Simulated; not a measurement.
# Ti: a two-dimensional strain map

Aim: for Ti, map the energy over biaxial and axial strain.

Method: DFT PBEsol, scalar-relativistic, plane waves, PAW.

### 1 The starting structure

It takes space group Im-3m (No. 229, cubic). Conventional cell: a = 3.282 Å, b = 3.282 Å, c = 3.282 Å, α = 90.00°, β = 90.00°, γ = 90.00°. Around Ti (site symmetry m-3m) lie 8 Ti at 2.84 Å.

As a file:

```
CELL_PARAMETERS angstrom
-1.64100 1.64100 1.64100
1.64100 -1.64100 1.64100
1.64100 1.64100 -1.64100
ATOMIC_POSITIONS crystal
Ti 0.00000 0.00000 0.00000
```

No relaxation comes first: the listed cell is the starting point.

### 2 Zero of energy

Reference values: F = -2473.7800 eV; pressure -6.65 GPa; largest force 0.000 eV/Å; gap on the mesh none (metal). It was computed beforehand with the settings of the runs below.

### 3 The scan: a two-dimensional strain map

The cell is strained by p along both x and y and by q along z, with fractional coordinates fixed.

### 4 p = -0.080, q = -0.080

Input file input.yaml:

```yaml
crystal:
  lattice:
    - [-1.50972, 1.50972, 1.50972]
    - [1.50972, -1.50972, 1.50972]
    - [1.50972, 1.50972, -1.50972]
  atoms:
    - { symbol: Ti, position: [0.0, 0.0, 0.0] }
basis:
  ecutwfc: 420
kpoints:
  mp_grid: { grid: [20, 20, 20] }
hamiltonian:
  xc: pbesol
scf:
  occupations: { method: gaussian, width: 0.15 }
output:
  forces: true
  stress: true
  eigenvalues: true
```

Launch:

```
dft run input.yaml --threads 1 --pin off --max-ram 2560MiB --backend cpu --events-out ev --progress --plain --runs-dir out
```

Standard output (excerpt; [...] marks lines left out):

```text
Warning: RAYON_NUM_THREADS=1 ignored (pool sized by the plan → 1); use --threads N
[...]
Pseudopotentials: kind: paw
Pseudopotential: Ti, paw, valence charge 12, recommended cutoff 420 eV (normal), Ti.paw
Functional definition: PBEsol
[...]
Crystal: 1 atoms, lattice volume = 13.764 Å³
Basis set: ecut = 420 eV, 249 PW (Γ), exchange–correlation on 36×36×36 points (8 copies of the dense FFT grid, shifted against one another)
Bands: 10, of which v1, the nominal top of the filled ones, is band 6 counted from 1 (5 counted from 0)
Symmetry: 48 space group operations
Space group: Im-3m (ITA 229), of the structure as read, at distance tolerance 2.4e-5 Å
k-points: 256 of 8000
[...]
SCF iter   6: F=-2473.592315 eV  HF=-2473.592315 eV  |F-HF|=9.09e-13  |Δ(HF+E_count)|=  1.15e-10  Δρ=1.60e-7  dr2=1.23e-12  ethr=3.71e-12  ⟨swp⟩=1.2  Hψ=7767  notcnv=0
[...]
SCF converged after 6 iterations
Free energy (F): -2473.592315 eV
[...]
E sigma→0 (E₀):  -2473.583470 eV
Entropy (-TS):   -0.017690 eV (-17.690 meV/atom)
Fermi energy:    16.993174 eV
[...]
--- Forces (eV/Å), atoms counted from 1 ---
  atom   1  Ti     0.00000000    -0.00000000     0.00000000
[...]
--- Stress (GPa, compression-positive) ---
       27.773341       0.000000       0.000000
       -0.000000      27.773341       0.000000
        0.000000       0.000000      27.773341
  P = ⅓ Tr σ = 27.7733 GPa (277.733 kbar)
--- Band table (eV; the first three rows and the last of 256) ---
  k-point 0: bands = ["-38.8612", "-14.4261", "-14.4261", "-14.4261", "10.7386", "18.1616", "18.1616", "18.1616", "20.5136", "20.5136"]
[...]
```

Wall time 2.2 s (1 thread of Arm Neoverse V1, shared host); peak memory 0.31 GiB.

### 5 p = -0.080, q = 0.000

input.yaml, as its differences from that of step 4:

```diff
@@ -2,5 +2,5 @@
   lattice:
-    - [-1.50972, 1.50972, 1.50972]
-    - [1.50972, -1.50972, 1.50972]
-    - [1.50972, 1.50972, -1.50972]
+    - [-1.50972, 1.50972, 1.641]
+    - [1.50972, -1.50972, 1.641]
+    - [1.50972, 1.50972, -1.641]
   atoms:
```

Launch:

```
dft run input.yaml --threads 1 --pin off --max-ram 2560MiB --backend cpu --events-out ev --progress --plain --runs-dir out
```

Standard output (excerpt; [...] marks lines left out):

```text
[...]
SCF converged after 6 iterations
Free energy (F): -2473.744660 eV
[...]
E sigma→0 (E₀):  -2473.733851 eV
Entropy (-TS):   -0.021618 eV (-21.618 meV/atom)
Fermi energy:    15.492698 eV
[...]
--- Forces (eV/Å), atoms counted from 1 ---
  atom   1  Ti     0.00000000     0.00000000     0.00000000
[...]
--- Stress (GPa, compression-positive) ---
       13.416183       0.000000       0.000000
        0.000000      13.416183       0.000000
        0.000000      -0.000000      14.071132
  P = ⅓ Tr σ = 13.6345 GPa (136.345 kbar)
--- Band table (eV; the first three rows and the last of 641) ---
  k-point 0: bands = ["-40.5161", "-16.2618", "-16.2618", "-16.2590", "9.2883", "16.3926", "16.3926", "17.0665", "18.2474", "19.0405"]
[...]
```

It took 5.5 s on 1 thread of Arm Neoverse V1, shared host; peak memory 0.38 GiB.

### 6 p = -0.080, q = 0.080

input.yaml, as its differences from that of step 5:

```diff
@@ -2,5 +2,5 @@
   lattice:
-    - [-1.50972, 1.50972, 1.641]
-    - [1.50972, -1.50972, 1.641]
-    - [1.50972, 1.50972, -1.641]
+    - [-1.50972, 1.50972, 1.77228]
+    - [1.50972, -1.50972, 1.77228]
+    - [1.50972, 1.50972, -1.77228]
   atoms:
```

Launch:

```
dft run input.yaml --threads 1 --pin off --max-ram 2560MiB --backend cpu --events-out ev --progress --plain --runs-dir out
```

Standard output (excerpt; [...] marks lines left out):

```text
[...]
SCF converged after 6 iterations
Free energy (F): -2473.815152 eV
[...]
E sigma→0 (E₀):  -2473.803007 eV
Entropy (-TS):   -0.024291 eV (-24.291 meV/atom)
Fermi energy:    14.228360 eV
[...]
--- Forces (eV/Å), atoms counted from 1 ---
  atom   1  Ti    -0.00000000     0.00000000    -0.00000000
[...]
--- Stress (GPa, compression-positive) ---
        2.578156       0.000000       0.000000
        0.000000       2.578156       0.000000
       -0.000000       0.000000       5.318425
  P = ⅓ Tr σ = 3.4916 GPa (34.916 kbar)
--- Band table (eV; the first three rows and the last of 641) ---
  k-point 0: bands = ["-41.9907", "-17.8671", "-17.8671", "-17.8557", "8.0852", "14.9693", "14.9693", "16.0496", "16.2994", "17.5240"]
[...]
```

Run time: 5.8 s. Hardware: 1 thread of Arm Neoverse V1, shared host; peak memory 0.38 GiB.

### 7 At p = 0.000, q = -0.080

input.yaml, as its differences from that of step 6:

```diff
@@ -2,5 +2,5 @@
   lattice:
-    - [-1.50972, 1.50972, 1.77228]
-    - [1.50972, -1.50972, 1.77228]
-    - [1.50972, 1.50972, -1.77228]
+    - [-1.641, 1.641, 1.50972]
+    - [1.641, -1.641, 1.50972]
+    - [1.641, 1.641, -1.50972]
   atoms:
```

Launch:

```
dft run input.yaml --threads 1 --pin off --max-ram 2560MiB --backend cpu --events-out ev --progress --plain --runs-dir out
```

Standard output (excerpt; [...] marks lines left out):

```text
[...]
SCF converged after 6 iterations
Free energy (F): -2473.809665 eV
[...]
E sigma→0 (E₀):  -2473.798045 eV
Entropy (-TS):   -0.023239 eV (-23.239 meV/atom)
Fermi energy:    14.070926 eV
[...]
--- Forces (eV/Å), atoms counted from 1 ---
  atom   1  Ti    -0.00000000     0.00000000     0.00000000
[...]
--- Stress (GPa, compression-positive) ---
        2.952767      -0.000000       0.000000
       -0.000000       2.952767      -0.000000
       -0.000000      -0.000000       0.491555
  P = ⅓ Tr σ = 2.1324 GPa (21.324 kbar)
--- Band table (eV; the first three rows and the last of 641) ---
  k-point 0: bands = ["-42.0869", "-17.9682", "-17.9682", "-17.9657", "7.9915", "14.6690", "15.3542", "15.3542", "16.5568", "17.3647"]
[...]
```

Run time: 5.7 s. Hardware: 1 thread of Arm Neoverse V1, shared host; peak memory 0.38 GiB.

### 8 p = 0.000, q = 0.080

input.yaml, as its differences from that of step 7:

```diff
@@ -2,5 +2,5 @@
   lattice:
-    - [-1.641, 1.641, 1.50972]
-    - [1.641, -1.641, 1.50972]
-    - [1.641, 1.641, -1.50972]
+    - [-1.641, 1.641, 1.77228]
+    - [1.641, -1.641, 1.77228]
+    - [1.641, 1.641, -1.77228]
   atoms:
```

Launch:

```
dft run input.yaml --threads 1 --pin off --max-ram 2560MiB --backend cpu --events-out ev --progress --plain --runs-dir out
```

Standard output (excerpt; [...] marks lines left out):

```text
[...]
SCF converged after 6 iterations
Free energy (F): -2473.699019 eV
[...]
E sigma→0 (E₀):  -2473.683730 eV
Entropy (-TS):   -0.030580 eV (-30.580 meV/atom)
Fermi energy:    11.609881 eV
[...]
--- Forces (eV/Å), atoms counted from 1 ---
  atom   1  Ti    -0.00000000     0.00000000     0.00000000
[...]
--- Stress (GPa, compression-positive) ---
      -13.110625       0.000000       0.000000
        0.000000     -13.110625       0.000000
       -0.000000       0.000000     -11.311857
  P = ⅓ Tr σ = -12.5110 GPa (-125.110 kbar)
--- Band table (eV; the first three rows and the last of 641) ---
  k-point 0: bands = ["-44.8714", "-20.9305", "-20.9305", "-20.9224", "5.8630", "12.3643", "12.3643", "12.8158", "13.7664", "14.2835"]
[...]
```

Wall time 7 s (1 thread of Arm Neoverse V1, shared host); peak memory 0.4 GiB.

### 9 p = 0.080, q = -0.080

input.yaml, as its differences from that of step 8:

```diff
@@ -2,5 +2,5 @@
   lattice:
-    - [-1.641, 1.641, 1.77228]
-    - [1.641, -1.641, 1.77228]
-    - [1.641, 1.641, -1.77228]
+    - [-1.77228, 1.77228, 1.50972]
+    - [1.77228, -1.77228, 1.50972]
+    - [1.77228, 1.77228, -1.50972]
   atoms:
```

Launch:

```
dft run input.yaml --threads 1 --pin off --max-ram 2560MiB --backend cpu --events-out ev --progress --plain --runs-dir out
```

Standard output (excerpt; [...] marks lines left out):

```text
[...]
SCF converged after 6 iterations
Free energy (F): -2473.716616 eV
[...]
E sigma→0 (E₀):  -2473.703890 eV
Entropy (-TS):   -0.025453 eV (-25.453 meV/atom)
Fermi energy:    11.725452 eV
[...]
--- Forces (eV/Å), atoms counted from 1 ---
  atom   1  Ti    -0.00000000     0.00000000     0.00000000
[...]
--- Stress (GPa, compression-positive) ---
      -12.392641      -0.000000       0.000000
       -0.000000     -12.392641       0.000000
        0.000000      -0.000000     -11.541378
  P = ⅓ Tr σ = -12.1089 GPa (-121.089 kbar)
--- Band table (eV; the first three rows and the last of 641) ---
  k-point 0: bands = ["-44.7523", "-20.8092", "-20.8092", "-20.7841", "5.9452", "11.9538", "13.0877", "13.0877", "13.3850", "14.6552"]
[...]
```

Wall time 7 s (1 thread of Arm Neoverse V1, shared host); peak memory 0.4 GiB.

### 10 p = 0.080, q = 0.000

input.yaml, as its differences from that of step 9:

```diff
@@ -2,5 +2,5 @@
   lattice:
-    - [-1.77228, 1.77228, 1.50972]
-    - [1.77228, -1.77228, 1.50972]
-    - [1.77228, 1.77228, -1.50972]
+    - [-1.77228, 1.77228, 1.641]
+    - [1.77228, -1.77228, 1.641]
+    - [1.77228, 1.77228, -1.641]
   atoms:
```

Launch:

```
dft run input.yaml --threads 1 --pin off --max-ram 2560MiB --backend cpu --events-out ev --progress --plain --runs-dir out
```

Standard output (excerpt; [...] marks lines left out):

```text
Warning: RAYON_NUM_THREADS=1 ignored (pool sized by the plan → 1); use --threads N
[...]
[... 3 set-up lines as earlier in the session ...]
[...]
Crystal: 1 atoms, lattice volume = 20.617 Å³
Basis set: ecut = 420 eV, 389 PW (Γ), exchange–correlation on 48×48×48 points (8 copies of the dense FFT grid, shifted against one another)
[...]
Fermi energy:    10.548522 eV
[...]
--- Forces (eV/Å), atoms counted from 1 ---
  atom   1  Ti    -0.00000000     0.00000000    -0.00000000
[...]
--- Stress (GPa, compression-positive) ---
      -16.209533       0.000000      -0.000000
        0.000000     -16.209533       0.000000
       -0.000000      -0.000000     -18.174227
  P = ⅓ Tr σ = -16.8644 GPa (-168.644 kbar)
--- Band table (eV; the first three rows and the last of 641) ---
  k-point 0: bands = ["-46.0899", "-22.2058", "-22.1988", "-22.1988", "4.9899", "11.0762", "11.5349", "11.5349", "12.4879", "13.0155"]
[...]
```

It took 7.9 s on 1 thread of Arm Neoverse V1, shared host; peak memory 0.41 GiB.

### 11 p = 0.080, q = 0.080

input.yaml, as its differences from that of step 10:

```diff
@@ -2,5 +2,5 @@
   lattice:
-    - [-1.77228, 1.77228, 1.641]
-    - [1.77228, -1.77228, 1.641]
-    - [1.77228, 1.77228, -1.641]
+    - [-1.77228, 1.77228, 1.77228]
+    - [1.77228, -1.77228, 1.77228]
+    - [1.77228, 1.77228, -1.77228]
   atoms:
```

Launch:

```
dft run input.yaml --threads 1 --pin off --max-ram 2560MiB --backend cpu --events-out ev --progress --plain --runs-dir out
```

Standard output (excerpt; [...] marks lines left out):

```text
[...]
SCF converged after 6 iterations
Free energy (F): -2473.361155 eV
[...]
E sigma→0 (E₀):  -2473.342466 eV
Entropy (-TS):   -0.037377 eV (-37.377 meV/atom)
Fermi energy:    9.554047 eV
[...]
--- Forces (eV/Å), atoms counted from 1 ---
  atom   1  Ti    -0.00000000     0.00000000    -0.00000000
[...]
--- Stress (GPa, compression-positive) ---
      -19.770139       0.000000       0.000000
        0.000000     -19.770139       0.000000
        0.000000       0.000000     -19.770139
  P = ⅓ Tr σ = -19.7701 GPa (-197.701 kbar)
--- Band table (eV; the first three rows and the last of 256) ---
  k-point 0: bands = ["-47.2273", "-23.3815", "-23.3815", "-23.3815", "4.1985", "10.3031", "10.3031", "10.3031", "11.5973", "11.5973"]
[...]
```

Run time: 3.3 s. Hardware: 1 thread of Arm Neoverse V1, shared host; peak memory 0.33 GiB.

### 12 At p = -0.080, q = -0.040

input.yaml, as its differences from that of step 11:

```diff
@@ -2,5 +2,5 @@
   lattice:
-    - [-1.77228, 1.77228, 1.77228]
-    - [1.77228, -1.77228, 1.77228]
-    - [1.77228, 1.77228, -1.77228]
+    - [-1.50972, 1.50972, 1.57536]
+    - [1.50972, -1.50972, 1.57536]
+    - [1.50972, 1.50972, -1.57536]
   atoms:
```

Launch:

```
dft run input.yaml --threads 1 --pin off --max-ram 2560MiB --backend cpu --events-out ev --progress --plain --runs-dir out
```

Standard output (excerpt; [...] marks lines left out):

```text
[...]
SCF converged after 6 iterations
Free energy (F): -2473.681242 eV
[...]
E sigma→0 (E₀):  -2473.671503 eV
Entropy (-TS):   -0.019478 eV (-19.478 meV/atom)
Fermi energy:    16.208270 eV
[...]
--- Forces (eV/Å), atoms counted from 1 ---
  atom   1  Ti     0.00000000    -0.00000000     0.00000000
[...]
--- Stress (GPa, compression-positive) ---
       20.059059       0.000000       0.000000
        0.000000      20.059059      -0.000000
        0.000000      -0.000000      20.128075
  P = ⅓ Tr σ = 20.0821 GPa (200.821 kbar)
--- Band table (eV; the first three rows and the last of 641) ---
  k-point 0: bands = ["-39.7125", "-15.3754", "-15.3751", "-15.3751", "9.9779", "17.2274", "17.2274", "17.6032", "19.3375", "19.7865"]
[...]
```

Run time: 5.3 s. Hardware: 1 thread of Arm Neoverse V1, shared host; peak memory 0.37 GiB.

### 13 p = -0.080, q = 0.040

input.yaml, as its differences from that of step 12:

```diff
@@ -2,5 +2,5 @@
   lattice:
-    - [-1.50972, 1.50972, 1.57536]
-    - [1.50972, -1.50972, 1.57536]
-    - [1.50972, 1.50972, -1.57536]
+    - [-1.50972, 1.50972, 1.70664]
+    - [1.50972, -1.50972, 1.70664]
+    - [1.50972, 1.50972, -1.70664]
   atoms:
```

Launch:

```
dft run input.yaml --threads 1 --pin off --max-ram 2560MiB --backend cpu --events-out ev --progress --plain --runs-dir out
```

Standard output (excerpt; [...] marks lines left out):

```text
[...]
SCF converged after 6 iterations
Free energy (F): -2473.787965 eV
[...]
E sigma→0 (E₀):  -2473.776109 eV
Entropy (-TS):   -0.023711 eV (-23.711 meV/atom)
Fermi energy:    14.836094 eV
[...]
--- Forces (eV/Å), atoms counted from 1 ---
  atom   1  Ti    -0.00000000     0.00000000    -0.00000000
[...]
--- Stress (GPa, compression-positive) ---
        7.627548      -0.000000       0.000000
       -0.000000       7.627548      -0.000000
        0.000000       0.000000       9.306928
  P = ⅓ Tr σ = 8.1873 GPa (81.873 kbar)
--- Band table (eV; the first three rows and the last of 641) ---
  k-point 0: bands = ["-41.2752", "-17.0916", "-17.0916", "-17.0843", "8.6601", "15.6435", "15.6435", "16.5488", "17.2364", "18.2833"]
[...]
```

Run time: 5.6 s. Hardware: 1 thread of Arm Neoverse V1, shared host; peak memory 0.38 GiB.

### 14 p = -0.040, q = -0.080

input.yaml, as its differences from that of step 13:

```diff
@@ -2,5 +2,5 @@
   lattice:
-    - [-1.50972, 1.50972, 1.70664]
-    - [1.50972, -1.50972, 1.70664]
-    - [1.50972, 1.50972, -1.70664]
+    - [-1.57536, 1.57536, 1.50972]
+    - [1.57536, -1.57536, 1.50972]
+    - [1.57536, 1.57536, -1.50972]
   atoms:
```

Launch:

```
dft run input.yaml --threads 1 --pin off --max-ram 2560MiB --backend cpu --events-out ev --progress --plain --runs-dir out
```

Standard output (excerpt; [...] marks lines left out):

```text
[...]
SCF converged after 6 iterations
Free energy (F): -2473.746295 eV
[...]
E sigma→0 (E₀):  -2473.736008 eV
Entropy (-TS):   -0.020575 eV (-20.575 meV/atom)
Fermi energy:    15.442650 eV
[...]
--- Forces (eV/Å), atoms counted from 1 ---
  atom   1  Ti     0.00000000     0.00000000    -0.00000000
[...]
--- Stress (GPa, compression-positive) ---
       13.464493       0.000000       0.000000
        0.000000      13.464493       0.000000
        0.000000      -0.000000      12.537847
  P = ⅓ Tr σ = 13.1556 GPa (131.556 kbar)
--- Band table (eV; the first three rows and the last of 641) ---
  k-point 0: bands = ["-40.5433", "-16.2917", "-16.2917", "-16.2899", "9.2593", "16.3050", "16.6837", "16.6837", "18.4320", "18.8849"]
[...]
```

It took 5.5 s on 1 thread of Arm Neoverse V1, shared host; peak memory 0.38 GiB.

### 15 Point p = -0.040, q = 0.000

input.yaml, as its differences from that of step 14:

```diff
@@ -2,5 +2,5 @@
   lattice:
-    - [-1.57536, 1.57536, 1.50972]
-    - [1.57536, -1.57536, 1.50972]
-    - [1.57536, 1.57536, -1.50972]
+    - [-1.57536, 1.57536, 1.641]
+    - [1.57536, -1.57536, 1.641]
+    - [1.57536, 1.57536, -1.641]
   atoms:
```

Launch:

```
dft run input.yaml --threads 1 --pin off --max-ram 2560MiB --backend cpu --events-out ev --progress --plain --runs-dir out
```

Standard output (excerpt; [...] marks lines left out):

```text
Warning: RAYON_NUM_THREADS=1 ignored (pool sized by the plan → 1); use --threads N
[...]
[... 3 set-up lines as earlier in the session ...]
[...]
Crystal: 1 atoms, lattice volume = 16.290 Å³
Basis set: ecut = 420 eV, 321 PW (Γ), exchange–correlation on 40×40×40 points (8 copies of the dense FFT grid, shifted against one another)
[...]
Fermi energy:    14.022556 eV
[...]
--- Forces (eV/Å), atoms counted from 1 ---
  atom   1  Ti    -0.00000000     0.00000000     0.00000000
[...]
--- Stress (GPa, compression-positive) ---
        1.639570       0.000000      -0.000000
        0.000000       1.639570       0.000000
       -0.000000       0.000000       2.311565
  P = ⅓ Tr σ = 1.8636 GPa (18.636 kbar)
--- Band table (eV; the first three rows and the last of 641) ---
  k-point 0: bands = ["-42.1108", "-17.9954", "-17.9954", "-17.9935", "7.9645", "14.9695", "14.9695", "15.2760", "16.7927", "17.1527"]
[...]
```

It took 5.7 s on 1 thread of Arm Neoverse V1, shared host; peak memory 0.38 GiB.

### 16 p = -0.040, q = 0.080

input.yaml, as its differences from that of step 15:

```diff
@@ -2,5 +2,5 @@
   lattice:
-    - [-1.57536, 1.57536, 1.641]
-    - [1.57536, -1.57536, 1.641]
-    - [1.57536, 1.57536, -1.641]
+    - [-1.57536, 1.57536, 1.77228]
+    - [1.57536, -1.57536, 1.77228]
+    - [1.57536, 1.57536, -1.77228]
   atoms:
@@ -19 +19,5 @@
   eigenvalues: true
+  write_density: true
+  write_potential: true
+  elf: true
+  volumetric_format: npy
```

Launch:

```
dft run input.yaml --threads 1 --pin off --max-ram 2560MiB --backend cpu --events-out ev --progress --plain --runs-dir out
```

Standard output (excerpt; [...] marks lines left out):

```text
Warning: RAYON_NUM_THREADS=1 ignored (pool sized by the plan → 1); use --threads N
[...]
[... 3 set-up lines as earlier in the session ...]
[...]
Crystal: 1 atoms, lattice volume = 17.593 Å³
Basis set: ecut = 420 eV, 337 PW (Γ), exchange–correlation on 40×40×40 points (8 copies of the dense FFT grid, shifted against one another)
[...]
Fermi energy:    12.837468 eV
[...]
--- Forces (eV/Å), atoms counted from 1 ---
  atom   1  Ti    -0.00000000    -0.00000000     0.00000000
[...]
--- Stress (GPa, compression-positive) ---
       -6.719349       0.000000       0.000000
        0.000000      -6.719349       0.000000
        0.000000      -0.000000      -4.323075
  P = ⅓ Tr σ = -5.9206 GPa (-59.206 kbar)
--- Band table (eV; the first three rows and the last of 641) ---
  k-point 0: bands = ["-43.5041", "-19.4866", "-19.4866", "-19.4766", "6.8901", "13.5863", "13.5863", "14.3278", "14.9831", "15.8296"]
[...]
```

Run time: 8.2 s. Hardware: 1 thread of Arm Neoverse V1, shared host; peak memory 0.4 GiB.

The maps below are laid out on this run's own conventional cell (a, b, c = 3.151, 3.151, 3.545 Å).

Density in a lattice plane of the grid's cell (edges 3.15 and 3.54 Å, at 0.000 of the third edge), which holds Ti.

Ten even steps from '0' (0.16 e/Å³) to '9' (10.22 e/Å³):
```
9975310000000000013579
7754210000000000012457
4432100000000000001234
1110000000000000000011
0000000000000000000000
0000000000000000000000
0000000000000000000000
0000000000000000000000
0000000000000000000000
0000000000000000000000
0000000000000000000000
0000000000000000000000
0000000000000000000000
0000000000000000000000
0000000000000000000000
1110000000000000000011
4432100000000000001234
7754210000000000012457
9975310000000000013579
9986310000000000013689
```
Columns run along the first of these edges and rows up along the second, over one cell in 22 and 20 even steps from the bottom left corner. Atoms in the plane (fractional): Ti at (0.00, 0.00).

ELF in the same plane.

Values, 12 rows by 10 columns:
```
0.29 0.52 0.55 0.19 0.26 0.46 0.26 0.19 0.55 0.53
0.63 0.58 0.33 0.16 0.38 0.58 0.38 0.16 0.33 0.58
0.27 0.22 0.16 0.28 0.52 0.63 0.52 0.28 0.16 0.22
0.13 0.16 0.28 0.45 0.55 0.58 0.55 0.45 0.28 0.16
0.43 0.46 0.51 0.52 0.49 0.46 0.49 0.52 0.51 0.46
0.62 0.62 0.60 0.53 0.44 0.40 0.44 0.53 0.60 0.62
0.43 0.46 0.51 0.52 0.49 0.46 0.49 0.52 0.51 0.46
0.13 0.16 0.28 0.45 0.55 0.58 0.55 0.45 0.28 0.16
0.27 0.22 0.16 0.28 0.52 0.63 0.52 0.28 0.16 0.22
0.63 0.58 0.33 0.16 0.38 0.58 0.38 0.16 0.33 0.58
0.29 0.53 0.55 0.19 0.26 0.46 0.26 0.19 0.55 0.52
0.00 0.34 0.60 0.22 0.21 0.40 0.21 0.22 0.60 0.34
```
Columns run along the first of these edges and rows up along the second, over one cell in 10 and 12 even steps from the bottom left corner. Atoms in the plane (fractional): Ti at (0.00, 0.00).

Both are smooth fields of the valence electrons: close to the nuclei they are not physical.

Outside the cores ELF peaks at 0.63 between the atoms, 1.8 Å from Ti.

[end of part 1 of 2]
